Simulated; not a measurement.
# GeNH₂ (doublet): trial inputs and their diagnosis at angle N2–Ge1–H3 = 159.1°

2 inputs are run for GeNH₂ (doublet) as typed; the log has to tell whether the result can be used and what must change.

Method: the settings change from run to run; program: unnamed code, Gaussian basis.

28 further runs of the same task are left out: 1 for a mislabelled method, 12 for a known fault of the program, 12 that didn't finish, 3 set aside as unsound or not needed.

## (1) The system

The geometry derives from a PBE0/def2-TZVP stationary point (not a proven minimum). One angle is set to the value named; bond lengths are kept. No spin-orbit coupling is included. The filled d shell of Ge may be among the frozen orbitals whatever the setting's name suggests; the logs give the count.

4 atoms, charge 0, spin multiplicity 2.

Atoms are counted from 1 here; the program's logs count them from 0.

Bond lengths: Ge1–N2 1.713 Å, Ge1–H3 1.581 Å, N2–H4 1.013 Å. Angles: N2–Ge1–H3 159.1°, Ge1–N2–H4 127.4°.

## (2) Try 1

in.yaml reads:

```yaml
crystal:
  periodic: [false, false, false]
  atoms:
    - {symbol: Ge, position_ang: [0.000000, 0.089224, 0.265686]}
    - {symbol: N, position_ang: [0.000000, -0.440116, -1.363252]}
    - {symbol: H, position_ang: [0.000000, 1.082051, 1.496018]}
    - {symbol: H, position_ang: [0.000000, -1.396246, -1.699202]}
basis:
  gaussian: {orbitals: def2-SVPD}
magnetization: {spin_polarized: false, initial_magnetization: 1}
hamiltonian: {xc: {name: PBE0}}
correlation: {method: fic_mrcisd_q, electrons: outside_noble_gas}
accuracy: high
```

Started as:

```bash
$ dft run in.yaml --threads 1 --pin off --events-out ev --progress --plain --max-ram 2393MiB
```

What it wrote:

```text
Error: this correlation method needs an active space: name one as the reference
```

It took 0.03 s on 1 thread of Arm Neoverse V2, shared host.

What is wrong: The run was refused. This method needs an active space and has none. Cure: add an active_space block.

## (3) Try 2

in.yaml reads:

```yaml
crystal:
  periodic: [false, false, false]
  atoms:
    - {symbol: Ge, position_ang: [0.000000, 0.089224, 0.265686]}
    - {symbol: N, position_ang: [0.000000, -0.440116, -1.363252]}
    - {symbol: H, position_ang: [0.000000, 1.082051, 1.496018]}
    - {symbol: H, position_ang: [0.000000, -1.396246, -1.699202]}
basis:
  gaussian: {orbitals: cc-pVDZ}
magnetization: {spin_polarized: false, initial_magnetization: 1}
correlation: {active_space: {window: {electrons: 3, orbitals: 3}, states: [{multiplicity: 2, irrep: Sigma, weights: [1]}]}}
accuracy: high
```

Launched as before.

What it wrote:

```text
Functional definition: HF
  name "HF"
  cite "Fock, Z. Phys. 61, 126 (1930) doi:10.1007/BF01340294"
  parent pbe
  exchange = exact_x
  correlation = 0
the irreps are read with x along [0.000, 1.000, 0.000], y along [0.000, 0.000, 1.000] and z along [1.000, 0.000, 0.000] of the geometry given
1051 factors; integrals over basis functions are off by at most 4.4e-9 eV
mean field evaluation 1: about -57977.9587 eV, gradient 3.8e1 eV
mean field evaluation 2: about -57977.9678 eV, gradient 3.8e1 eV
mean field evaluation 4: about -57982.0756 eV, gradient 4.4e0 eV
mean field evaluation 8: about -57982.2533 eV, gradient 1.2e-1 eV
mean field evaluation 16: about -57981.5753 eV, gradient 4.6e0 eV
mean field evaluation 32: about -57981.6793 eV, gradient 2.1e0 eV
mean field -57982.25382970 eV, -2130.8085264581 hartree, gradient 3.2e-8 eV, S^2 0.750000; 5 other end points of the search recorded, 0 dependent functions left out
reference -57982.25382970 eV, -2130.8085264581 hartree; 21, 20 occupied and 30, 31 virtual orbitals, 1051 factors
Error: the irrep Sigma is not accepted for these orbitals, which take A', A'', or 1 to 2
```

It took 1.6 s on 1 thread of Arm Neoverse V2, shared host.

What is wrong: The run stopped with an error. The symmetry label isn't in the molecule's group. To mend it, name an irrep that the log lists.

## (4) Summary

```
try                     level                ended                                             cause    time
  1  'fic_mrcisd_q'/def2-SVPD              refused    this method needs an active space and has none  0.03 s
  2       CASSCF(3,3)/cc-pVDZ  stopped by an error  the symmetry label isn't in the molecule's group   1.6 s
```

1 refused, 1 stopped by an error.
